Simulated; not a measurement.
# C₄H₈Si: a spread of methods and bases, part 2 of 2

Gaussian basis; the settings change from run to run. The steps go on from the part before.

## Step 9: LC-wPBE/ANO-RCC-VTZP

This run has coordinates scaled by 1.05.

Input file in.yaml:

```yaml
crystal:
  periodic: [false, false, false]
  atoms:
    - {symbol: C, position_ang: [0.583862, -0.186333, -2.057085]}
    - {symbol: C, position_ang: [-0.542487, -0.066423, -1.237066]}
    - {symbol: C, position_ang: [-0.516470, 0.045125, 0.289699]}
    - {symbol: C, position_ang: [-1.718200, 0.160530, 1.010441]}
    - {symbol: Si, position_ang: [1.187126, 0.031045, 1.274043]}
    - {symbol: H, position_ang: [0.487639, -0.265017, -3.187493]}
    - {symbol: H, position_ang: [1.641616, -0.210850, -1.632514]}
    - {symbol: H, position_ang: [-1.579088, -0.047730, -1.720768]}
    - {symbol: H, position_ang: [-1.739249, 0.245420, 2.145589]}
    - {symbol: H, position_ang: [-2.729565, 0.173575, 0.479040]}
    - {symbol: H, position_ang: [0.869658, 0.153912, 2.796191]}
    - {symbol: H, position_ang: [1.977054, -1.291761, 1.016379]}
    - {symbol: H, position_ang: [2.099628, 1.221966, 0.838979]}
basis:
  gaussian: {orbitals: ANO-RCC-VTZP}
hamiltonian: {xc: {name: LC-wPBE}}
output: {forces: true}
```

Run with:

```bash
$ dft run in.yaml --threads 4 --pin off --events-out ev --progress --plain --max-ram 10444MiB
```

Standard output, cut to the lines that bear on the results:

```text
Functional definition: LC-wPBE
  name "LC-wPBE"
  cite "Vydrov & Scuseria, J. Chem. Phys. 125, 234109 (2006) doi:10.1063/1.2409292"
  cite "Heyd & Scuseria, J. Chem. Phys. 120, 7274 (2004) doi:10.1063/1.1668634"
  cite "Ernzerhof & Perdew, J. Chem. Phys. 109, 3313 (1998) doi:10.1063/1.476928"
  cite "Perdew, Burke & Ernzerhof, Phys. Rev. Lett. 77, 3865 (1996) doi:10.1103/PhysRevLett.77.3865"
  parent pbe
[...]
1649 factors; their error is unknown
687 factors; integrals over basis functions are off by at most 3.6e-5 eV
[...]
mean field -12168.59786984 eV, -447.1877235447 hartree, gradient 4.4e-5 eV, S^2 0.000000; 0 other end points of the search recorded, 0 dependent functions left out
[...]
reference -12168.59786985 eV, -447.1877235451 hartree; 23, 23 occupied and 243, 243 virtual orbitals, 1649 factors
Total energy: -12168.59786985 eV, -447.1877235451 hartree
Relativity: scalar
[...]
Atom 3 at    -1.718200     0.160530     1.010441 Å, force     1.781875    -0.181939    -1.208285 eV/Å
Atom 4 at     1.187126     0.031045     1.274043 Å, force    -0.278204     0.004185    -0.141906 eV/Å
Atom 5 at     0.487639    -0.265017    -3.187493 Å, force     0.066364     0.126749     1.753850 eV/Å
Atom 6 at     1.641616    -0.210850    -1.632514 Å, force    -1.641271     0.043848    -0.586055 eV/Å
Atom 7 at    -1.579088    -0.047730    -1.720768 Å, force     1.611048    -0.029961     0.739378 eV/Å
Atom 8 at    -1.739249     0.245420     2.145589 Å, force     0.124862    -0.135137    -1.743816 eV/Å
Atom 9 at    -2.729565     0.173575     0.479040 Å, force     1.580847    -0.025518     0.762412 eV/Å
Atom 10 at     0.869658     0.153912     2.796191 Å, force     0.236589    -0.100110    -1.259864 eV/Å
Atom 11 at     1.977054    -1.291761     1.016379 Å, force    -0.680351     1.081611     0.198116 eV/Å
Atom 12 at     2.099628     1.221966     0.838979 Å, force    -0.780167    -0.972861     0.342728 eV/Å
Dipole moment:    -0.117156     0.002529    -0.046052 e Å
```

Run time: 11 s. Hardware: 4 threads of Arm Neoverse V2, shared host; peak memory 0.97 GiB.

Largest force 2.168 eV/Å, dipole 0.60 D.

## Step 10: revPBE/6-31++G**

This run has D3(BJ) dispersion, high accuracy.

Input file in.yaml:

```yaml
crystal:
  periodic: [false, false, false]
  atoms:
    - {symbol: C, position_ang: [0.556059, -0.177460, -1.959128]}
    - {symbol: C, position_ang: [-0.516654, -0.063260, -1.178158]}
    - {symbol: C, position_ang: [-0.491876, 0.042976, 0.275904]}
    - {symbol: C, position_ang: [-1.636381, 0.152886, 0.962325]}
    - {symbol: Si, position_ang: [1.130596, 0.029567, 1.213374]}
    - {symbol: H, position_ang: [0.464418, -0.252398, -3.035708]}
    - {symbol: H, position_ang: [1.563444, -0.200810, -1.554775]}
    - {symbol: H, position_ang: [-1.503893, -0.045457, -1.638827]}
    - {symbol: H, position_ang: [-1.656428, 0.233734, 2.043418]}
    - {symbol: H, position_ang: [-2.599586, 0.165310, 0.456229]}
    - {symbol: H, position_ang: [0.828246, 0.146583, 2.663039]}
    - {symbol: H, position_ang: [1.882909, -1.230249, 0.967980]}
    - {symbol: H, position_ang: [1.999646, 1.163777, 0.799027]}
basis:
  gaussian: {orbitals: "6-31++G**"}
hamiltonian: {xc: {name: revPBE}, dispersion: d3bj}
accuracy: high
output: {forces: true}
```

The command is unchanged.

Standard output, cut to the lines that bear on the results:

```text
Functional definition: revPBE
  name "revPBE"
  cite "Zhang & Yang, Phys. Rev. Lett. 80, 890 (1998) doi:10.1103/PhysRevLett.80.890"
  cite "Perdew, Burke & Ernzerhof, Phys. Rev. Lett. 77, 3865 (1996) doi:10.1103/PhysRevLett.77.3865"
[...]
3217 factors; integrals over basis functions are off by at most 3.9e-9 eV
[...]
mean field -12151.72643589 eV, -446.5677097828 hartree, gradient 4.8e-8 eV, S^2 0.000000; 0 other end points of the search recorded, 0 dependent functions left out
[...]
reference -12151.72644431 eV, -446.5677100925 hartree; 23, 23 occupied and 124, 124 virtual orbitals, 3217 factors
Total energy: -12152.49189652 eV, -446.5958399421 hartree
Atom 0 at     0.556059    -0.177460    -1.959128 Å, force     0.761721    -0.084721    -0.601148 eV/Å
Atom 1 at    -0.516654    -0.063260    -1.178158 Å, force    -0.678871     0.065827     0.404536 eV/Å
[...]
Atom 3 at    -1.636381     0.152886     0.962325 Å, force    -0.799365     0.079259     0.517686 eV/Å
Atom 4 at     1.130596     0.029567     1.213374 Å, force     0.208338    -0.002677     0.111696 eV/Å
Atom 5 at     0.464418    -0.252398    -3.035708 Å, force    -0.001902    -0.026947    -0.369436 eV/Å
Atom 6 at     1.563444    -0.200810    -1.554775 Å, force     0.325538    -0.009965     0.092887 eV/Å
Atom 7 at    -1.503893    -0.045457    -1.638827 Å, force    -0.326510     0.006640    -0.140348 eV/Å
Atom 8 at    -1.656428     0.233734     2.043418 Å, force    -0.056396     0.028871     0.352262 eV/Å
Atom 9 at    -2.599586     0.165310     0.456229 Å, force    -0.331501     0.006960    -0.138434 eV/Å
Atom 10 at     0.828246     0.146583     2.663039 Å, force    -0.037714     0.017978     0.222654 eV/Å
Atom 11 at     1.882909    -1.230249     0.967980 Å, force     0.121605    -0.190442    -0.033752 eV/Å
Atom 12 at     1.999646     1.163777     0.799027 Å, force     0.139582     0.170692    -0.059905 eV/Å
Dipole moment:    -0.121234     0.001847    -0.058551 e Å
```

Wall time 6 s (4 threads of Arm Neoverse V2, shared host); peak memory 0.59 GiB.

Largest force 0.974 eV/Å, dipole 0.65 D.

## Step 11: The runs in one table

```
                 level  charge  multiplicity               geometry  functions  energy (eV)     time
        B2PLYP/cc-pVDZ       0             1                relaxed        114   -12146.306    3.6 s
            PBE0/6-31G       0             1                 shaken         65   -12143.275    0.9 s
       r2SCANh/pcseg-2       0             1                 scaled        266   -12149.027    4.8 s
CAM-B3LYP/ANO-RCC-VTZP       0             1  relaxed, point charge        266   -12173.250      7 s
   PBE0-DH/aug-pcseg-2       1             2                relaxed        418   -12138.469  1.8 min
      PBEsol/6-31++G**       0             1                 scaled        147   -12110.475    4.4 s
             HF/6-31G*       0             3                relaxed         95   -12106.304    0.9 s
  LC-wPBE/ANO-RCC-VTZP       0             1                 scaled        266   -12168.598     11 s
      revPBE/6-31++G**       0             1                relaxed        147   -12152.492      6 s
```

## Step 12: Outcome

The summary covers parts 1 to 2.

| quantity | value |
| --- | --- |
| runs | 9 |
| quickest | PBE0/6-31G, 0.9 s |
| slowest | PBE0-DH/aug-pcseg-2, 1.8 min |
| spread of total energies, same state and geometry | 6.2 eV |
| dipole, same state and geometry | 0.65 to 0.68 D |

**Reading.** PBE0-DH/aug-pcseg-2 took 121 times as long as PBE0/6-31G. The jobs differ in tasks and options as well as level. At the PBE0-D4/def2-TZVP geometry and in the same state, runs without warnings or point charges leave forces up to 0.97 eV/Å (revPBE/6-31++G**), against 3.4 eV/Å where the atoms were moved.
